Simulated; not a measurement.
# AlGaN2: exchanged sites, part 4 of 4

Aim: for AlGaN2, find the cost of antisite disorder.

DFT PBE, scalar-relativistic, plane waves, PAW.

## (12) More of the same log: Al and Ga exchanged on 2 pairs of sites drawn at random in a supercell of the crystal

Output, continued:

```text
SCF iter   4: F=-20368.578781 eV  HF=-20368.578781 eV  |F-HF|=6.55e-9  |Δ(HF+E_count)|=   3.94e-6  Δρ=1.05e-6  dr2=1.44e-9  ethr=5.54e-12  ⟨swp⟩=4.6  Hψ=3553  notcnv=0
SCF 5 converged in 4 iterations: F = -20368.578781 eV  dr2 = 1.44e-9
relax step   5: F+E_penalty+E_count = -20368.57878130 eV  Δ(F+E_penalty+E_count) = +2.283e-5 eV  max|allowed force component| = 7.311e-3 eV/Å  Δτ_max = 0.0000 Å  P = -0.042 GPa  Ω = 179.187 Å³  stress off target by 6.43e-2 GPa  SCF on the basis re-selected at this cell (its energy is not comparable with the rows above)  (4 SCF iters)
basis re-selected at this cell: Δ(F+E_penalty+E_count) = +2.283e-5 eV, ΔP = +0.000 GPa vs the last step (what re-selecting the basis moved, of the pressure what is left beyond the Pulay correction that the steps carried, after the strain that the cell walked since its last selection, with what the two solves' SCF thresholds leave and, on support functions, any second-order correction that the steps lacked; it is no measure of the basis error at this ecutwfc). This SCF's stress stands 6.43e-2 GPa from its target on what of the cell is left free (relax.cell.stress_tol is 3.00e-1 GPa) and its largest allowed force component is 7.31e-3 eV/Å (relax.f_tol is 4.00e-2 eV/Å): within both
SCF converged after 4 iterations
Free energy (F): -20368.578781 eV
Harris-Foulkes:  -20368.578781 eV  (|F-HF|=6.55e-9)
Internal energy: -20368.578781 eV  (E = F + TS)
E sigma→0 (E₀):  -20368.578781 eV
Fermi energy:    9.544449 eV
--- Per-component energies (eV) ---
  E_band       = -22.009505
  E_kinetic    = 1618.654356
  E_local      = -10124.460196  (includes V_loc(G=0)·N_el)
  E_nonlocal   = 2118.485386
  E_hartree    = 4586.919505
  E_xc         = -919.996055
  E_vxc        = -965.120475  (∫ρ·V_xc dr)
  E_paw        = -10862.100549  (= ΣΔE_a)
  E_vpaw       = -1843.408201  (= ΣTr[D̂ρ^β])
  E_aug_tail   = 0.000453  (compensation charges beyond the density's cutoff)
  E_ewald      = -6786.081683
  E_smearing   = -0.000000  (= −TS)
  E_closure    = -0.000000  (closes the sum)
  Σ components = -20368.578781   (vs F -20368.578781, Δ=0.00e0)
--- Forces (eV/Å), atoms counted from 1 ---
  atom   1  Al    -0.00447552     0.00193409     0.00132955
  atom   2  Ga    -0.00021695    -0.00318538    -0.00510932
  atom   3  Al     0.00180568    -0.00031083     0.00672723
  atom   4  Ga     0.00268139     0.00274379    -0.00700572
  atom   5  Ga     0.00182589    -0.00118008    -0.00303827
  atom   6  Al     0.00153161     0.00267924     0.00424818
  atom   7  Al    -0.00190911    -0.00025298     0.00267410
  atom   8  Ga    -0.00049929    -0.00271323    -0.00731113
  atom   9  N     -0.00221072    -0.00101201     0.00427156
  atom  10  N     -0.00029338    -0.00111911     0.00287507
  atom  11  N     -0.00131863    -0.00318178    -0.00386828
  atom  12  N     -0.00193630     0.00168766     0.00108632
  atom  13  N      0.00077974     0.00106761     0.00288485
  atom  14  N      0.00281250     0.00188493     0.00544567
  atom  15  N      0.00134218    -0.00118793    -0.00669730
  atom  16  N      0.00007749     0.00215335     0.00148015
  max |Σ_I F_I| component: 7.35e-6 eV/Å
--- Stress (GPa, compression-positive) ---
       -0.055637      -0.013394       0.000556
       -0.013400      -0.043504       0.000892
        0.000554       0.000897      -0.026603
  P = ⅓ Tr σ = -0.0419 GPa (-0.419 kbar)
--- Band table (eV; the first three rows and the last of 14) ---
  k-point 0: bands = ["-7.2440", "-6.3049", "-6.2857", "-6.0336", "-5.9729", "-5.9149", "-5.7249", "-5.5773", "-4.9602", "-4.9291", "-4.9257", "-4.9073", "-4.8831", "-4.8733", "-4.8366", "-4.8192", "-4.8026", "-4.7966", "-4.7645", "-4.7482", "-4.7238", "-4.2030", "-4.1727", "-3.8642", "-3.8282", "-3.6301", "-3.5976", "-3.3267", "1.6040", "1.9213", "2.0914", "2.1696", "2.3813", "2.6251", "3.6483", "4.5008", "5.8260", "6.1259", "6.4804", "6.4919", "6.5117", "6.5205", "6.5243", "6.5588", "6.6068", "6.6087", "7.2910", "7.3044", "7.3536", "8.0546", "8.0891", "8.1623", "10.9266", "12.6911", "12.8842", "12.9529", "13.0496", "13.4746", "13.5088", "13.9388", "14.6164", "16.1690", "16.5337", "16.5988", "16.8426", "17.8412", "18.0442", "18.4327"]
  k-point 1: bands = ["-6.9664", "-6.4439", "-6.2869", "-6.0296", "-5.9667", "-5.9155", "-5.8426", "-5.5503", "-4.9419", "-4.9246", "-4.9175", "-4.8918", "-4.8829", "-4.8551", "-4.8402", "-4.8190", "-4.8105", "-4.8017", "-4.7799", "-4.7712", "-4.7501", "-4.5865", "-4.1477", "-3.8324", "-3.8247", "-3.7807", "-3.5847", "-3.2664", "1.9956", "2.3977", "2.5716", "2.5972", "2.8154", "3.2871", "3.6335", "4.6264", "5.3876", "5.4024", "5.4128", "5.4410", "5.7287", "6.1433", "6.5667", "6.7782", "6.7995", "6.8239", "6.8719", "6.9603", "7.1923", "7.5318", "7.9076", "7.9476", "12.3042", "13.4749", "13.7129", "13.7549", "14.0072", "14.0723", "14.5143", "14.5578", "15.0043", "16.4296", "16.4732", "16.7143", "16.9056", "17.0447", "17.3100", "17.4808"]
  k-point 2: bands = ["-6.8921", "-6.3703", "-6.2796", "-6.0662", "-6.0241", "-5.9263", "-5.7439", "-5.6395", "-4.9409", "-4.9326", "-4.9183", "-4.8994", "-4.8784", "-4.8684", "-4.8334", "-4.8153", "-4.8075", "-4.7965", "-4.7822", "-4.7579", "-4.7341", "-4.5001", "-4.2467", "-4.0707", "-3.8445", "-3.7347", "-3.6090", "-3.3370", "2.2381", "2.4616", "2.6373", "2.9490", "3.0663", "3.4651", "3.7774", "4.7126", "4.9942", "5.2261", "5.3522", "5.7839", "5.8849", "6.1388", "6.3234", "6.3732", "6.4224", "6.7380", "6.8591", "7.0603", "7.0895", "7.1982", "7.7925", "7.8803", "12.5727", "13.0743", "13.5869", "13.7886", "14.0574", "14.5008", "14.6392", "14.9124", "15.3803", "15.9967", "16.2036", "16.6539", "16.8344", "17.0312", "17.2875", "17.5573"]
  k-point 13: bands = ["-6.6919", "-6.3622", "-6.3195", "-6.1409", "-6.0074", "-5.9632", "-5.7793", "-5.6241", "-4.9399", "-4.9298", "-4.9107", "-4.8935", "-4.8703", "-4.8458", "-4.8293", "-4.8187", "-4.8045", "-4.7843", "-4.7720", "-4.7593", "-4.7387", "-4.4874", "-4.4102", "-4.1343", "-4.0001", "-3.8460", "-3.4353", "-3.3585", "2.4930", "2.5873", "2.8610", "3.2314", "3.3986", "3.6550", "3.8186", "4.6991", "4.7255", "5.2126", "5.2189", "5.4008", "5.5014", "6.2165", "6.3498", "6.3968", "6.4525", "6.7211", "6.7549", "7.0877", "7.1102", "7.1752", "7.3218", "7.6418", "13.0360", "13.1852", "13.6652", "13.8502", "14.0570", "14.4239", "14.9039", "14.9806", "15.4780", "15.6328", "16.0953", "16.3145", "16.7076", "16.9504", "17.4345", "17.7097"]
--- Relaxed structure (4 steps of the walk, 4 accepted, 1 SCFs on fresh bases) ---
  F+E_penalty+E_count = -20368.57878130 eV   max|allowed force component| = 7.311e-3 eV/Å   (the final SCF, on the basis selected at the relaxed cell)
  cell:  # Å, volume = 179.1866 Å³
    - [-1.5856718491512087, 2.746600297859581, -5.139313075976413]
    - [-1.5857249081426719, 2.7465539023443397, 5.139304656180095]
    - [6.346064640629189, 0.0018885852850826718, -3.272816008029901e-5]
  atoms:
    - { symbol: Al, position: [-0.00014421677003306828, -9.535794875326176e-5, 0.5023062684355459] }
    - { symbol: Ga, position: [0.5045659012927007, 0.49822424613666816, 0.5018849575332485] }
    - { symbol: Al, position: [0.0034001015661201395, 0.9983595190432168, 0.0016012019018823973] }
    - { symbol: Ga, position: [0.5014180187245475, 0.5000524269419514, 1.002693939677587] }
    - { symbol: Ga, position: [0.9212856844410386, 0.4149169992940281, 0.3353046873343674] }
    - { symbol: Al, position: [0.4161857304681538, 0.9162002466227457, 0.3348794365100592] }
    - { symbol: Al, position: [0.9203639655775647, 0.41538183712961546, 0.8356007135670293] }
    - { symbol: Ga, position: [0.41734018134344586, 0.9159712767838931, 0.8344519805990684] }
    - { symbol: N, position: [0.10571381106300243, 0.21546520799374239, 0.3314427874328545] }
    - { symbol: N, position: [0.6101718342603668, 0.7371545124689604, 0.3391029071352202] }
    - { symbol: N, position: [0.09963038747271066, 0.220253685260463, 0.8322448907158644] }
    - { symbol: N, position: [0.616340048606954, 0.7327467770250663, 0.8383984349064751] }
    - { symbol: N, position: [0.1896400676275113, 0.816629426786939, 0.4980596177162624] }
    - { symbol: N, position: [0.6928684520320862, 0.30261439625317765, 0.5057424887825827] }
    - { symbol: N, position: [0.18600351690046418, 0.806629833652996, 0.004961490784083418] }
    - { symbol: N, position: [0.6965303377933663, 0.3129458767552922, -0.001207585932129895] }
```

Wall time 24 s (4 threads of Intel Xeon at 2.70GHz, shared host); peak memory 0.69 GiB.

The steps of the relaxation:

```
step  energy from step 1 (eV/cell)  largest force component (eV/Å)  pressure (GPa)  volume (Å³)
   1                        0.0000                          1.4603            0.70       179.27
   2                       -0.3652                          0.7032            0.09       179.30
   3                       -0.4809                          0.0501           -0.28       179.42
   4                       -0.4826                          0.0074           -0.04       179.19
   5                       -0.4826                          0.0073           -0.04       179.19
```

Step 1 is the start. Step 5 repeats the geometry before on a plane-wave basis chosen anew for that cell, so the energy can jump there without any move; the table keeps such jumps.

| input's cell | before | after | change |
| --- | --- | --- | --- |
| a (Å) | 6.042 | 6.039 | -0.1 % |
| b (Å) | 6.042 | 6.039 | -0.1 % |
| c (Å) | 6.344 | 6.346 | +0.0 % |
| γ (°) | 116.67 | 116.64 | -0.02° |
| volume (Å³/atom) | 11.20 | 11.20 | -0.0 % |

Largest move: N14, 0.08 Å, apart from the change of the cell.

## (13) Single point of the final cell

Contents of input.yaml:

```yaml
crystal:
  lattice:
    - [-1.585672, 2.7466, -5.139313]
    - [-1.585725, 2.746554, 5.139305]
    - [6.346065, 0.001889, -3.3e-05]
  atoms:
    - { symbol: Al, position: [0.9998557832, 0.9999046421, 0.5023062684] }
    - { symbol: Ga, position: [0.5045659013, 0.4982242461, 0.5018849575] }
    - { symbol: Al, position: [0.0034001016, 0.998359519, 0.0016012019] }
    - { symbol: Ga, position: [0.5014180187, 0.5000524269, 0.0026939397] }
    - { symbol: Ga, position: [0.9212856844, 0.4149169993, 0.3353046873] }
    - { symbol: Al, position: [0.4161857305, 0.9162002466, 0.3348794365] }
    - { symbol: Al, position: [0.9203639656, 0.4153818371, 0.8356007136] }
    - { symbol: Ga, position: [0.4173401813, 0.9159712768, 0.8344519806] }
    - { symbol: "N", position: [0.1057138111, 0.215465208, 0.3314427874] }
    - { symbol: "N", position: [0.6101718343, 0.7371545125, 0.3391029071] }
    - { symbol: "N", position: [0.0996303875, 0.2202536853, 0.8322448907] }
    - { symbol: "N", position: [0.6163400486, 0.732746777, 0.8383984349] }
    - { symbol: "N", position: [0.1896400676, 0.8166294268, 0.4980596177] }
    - { symbol: "N", position: [0.692868452, 0.3026143963, 0.5057424888] }
    - { symbol: "N", position: [0.1860035169, 0.8066298337, 0.0049614908] }
    - { symbol: "N", position: [0.6965303378, 0.3129458768, 0.9987924141] }
basis:
  ecutwfc: 420
kpoints:
  mp_grid: { grid: [5, 5, 4] }
hamiltonian:
  xc: pbe
scf:
  occupations: { method: gaussian, width: 0.02 }
  n_extra_bands: 8
output:
  forces: true
  stress: true
  eigenvalues: true
  populations: true
  dos:
    method: { smearing: { sigma: 0.1, scheme: gaussian } }
    projected: true
    de: 0.02
```

Launch:

```
> dft run input.yaml --threads 4 --pin off --max-ram 9216MiB --backend cpu --events-out ev --progress --plain --runs-dir out
```

The log of the run (excerpt; [...] marks lines left out):

```text
Warning: RAYON_NUM_THREADS=4 ignored (pool sized by the plan → 4); use --threads N
scf.n_extra_bands = 8 over 52 filled bands (N_el = 104.0): the run solves 60 bands
[...]
[... 4 set-up lines as earlier in the session ...]
[...]
--- Löwdin populations: 16 sites ---
  site symbol       q [e]
     0     Al      1.8927
     1     Ga     12.2533
     2     Al      1.8931
     3     Ga     12.2532
     4     Ga     12.2533
     5     Al      1.8927
     6     Al      1.8931
     7     Ga     12.2532
     8      N      5.8802
     9      N      5.8762
    10      N      5.9443
    11      N      5.8103
    12      N      5.8762
    13      N      5.8802
    14      N      5.9443
    15      N      5.8103
  spilling = 0.003781 (of n_electrons = 104.000000)
```

Run time: 16 s. Hardware: 4 threads of Intel Xeon at 2.70GHz, shared host; peak memory 0.8 GiB.

Per atom:

```csv
atom,Löwdin electrons
Al1,1.89
Ga2,12.25
Al3,1.89
Ga4,12.25
Ga5,12.25
Al6,1.89
Al7,1.89
Ga8,12.25
N9,5.88
N10,5.88
N11,5.94
N12,5.81
N13,5.88
N14,5.88
N15,5.94
N16,5.81
```

The Löwdin counts miss 0.39 of the 104 electrons, which the atomic orbitals do not span, so they are no charges.

From dos.tsv and pdos.tsv, broadened by 0.1 eV: states an atom by window (eV from the Fermi level), up to where the solved bands end:

```
from  to  total   N 2p  Ga 4p  Al 3p  Ga 4s   N 2s
  -8  -7  0.169  0.093  0.011  0.013  0.041  0.004
  -7  -6  0.463  0.270  0.033  0.028  0.068  0.022
  -6  -5  0.323  0.202  0.031  0.024  0.016  0.021
  -5  -4  0.403  0.278  0.040  0.036  0.012  0.014
  -4  -3  0.628  0.482  0.053  0.052  0.010  0.010
  -3  -2  0.807  0.682  0.054  0.039  0.005  0.005
  -2  -1  0.207  0.187  0.009  0.003  0.000  0.000
  -1   0  0.000  0.000  0.000  0.000  0.000  0.000
   0   1  0.000  0.000  0.000  0.000  0.000  0.000
   1   2  0.001  0.000  0.000  0.000  0.000  0.001
   2   3  0.023  0.004  0.002  0.001  0.005  0.008
```

The projections are the largest ones alone and need not add up to the total; deeper states lie under the table's range.

In this step's main run the largest force is 0.01 eV/Å and the pressure 0.0 GPa.

Local order, counting as bonded all pairs within 1.2 times the summed covalent radii, but none from a metal cation to another cation:

```csv
atom → neighbour,mean count,mean length (Å),spread (Å)
Al → N,4.00,1.91,0.01
Ga → N,4.00,1.96,0.01
N → Al,2.00,1.91,0.01
N → Ga,2.00,1.96,0.01
```

Coordination numbers: Al 4-fold × 4; Ga 4-fold × 4; N 4-fold × 8.

Angles between such bonds (mean ± spread): 109 ± 2° at Al, 109 ± 2° at Ga, 109 ± 2° at N.

* energy over the crystal (meV/atom): -3.1
* energy an exchange (eV): -0.02
* volume over the crystal's (ratio): 1.000
* gap on the mesh (eV): 2.76
* mean shift from the ideal sites (Å): 0.05

## (14) Outcome

What follows sums up all 4 parts.

| quantity | value |
| --- | --- |
| Al and Ga exchanged on 2 pairs of sites drawn at random in a supercell of the crystal | energy over the crystal -3.1 meV/atom; energy an exchange -0.02 eV; volume over the crystal's 1.000; gap on the mesh 2.76 eV; mean shift from the ideal sites 0.05 Å |
| Al and Ga exchanged on 1 pairs of sites drawn at random in a supercell of the crystal | energy over the crystal -2.4 meV/atom; energy an exchange -0.04 eV; volume over the crystal's 1.000; gap on the mesh 2.78 eV; mean shift from the ideal sites 0.04 Å |
| Al and Ga exchanged on 2 pairs of sites drawn at random in a supercell of the crystal | energy over the crystal -3.1 meV/atom; energy an exchange -0.02 eV; volume over the crystal's 1.000; gap on the mesh 2.76 eV; mean shift from the ideal sites 0.05 Å |

In words: The crystal's gap of 2.69 eV becomes 2.76 to 2.78 eV. Each cell is a single random draw in a small box, so another draw can give other numbers, unless the sites drawn are alike by symmetry. The crystal stands on its own mesh, so a few meV/atom of the differences may come from the meshes.

These are semilocal Kohn-Sham gaps, which aren't the measured quantity. Such gaps usually fall short of the measured ones.
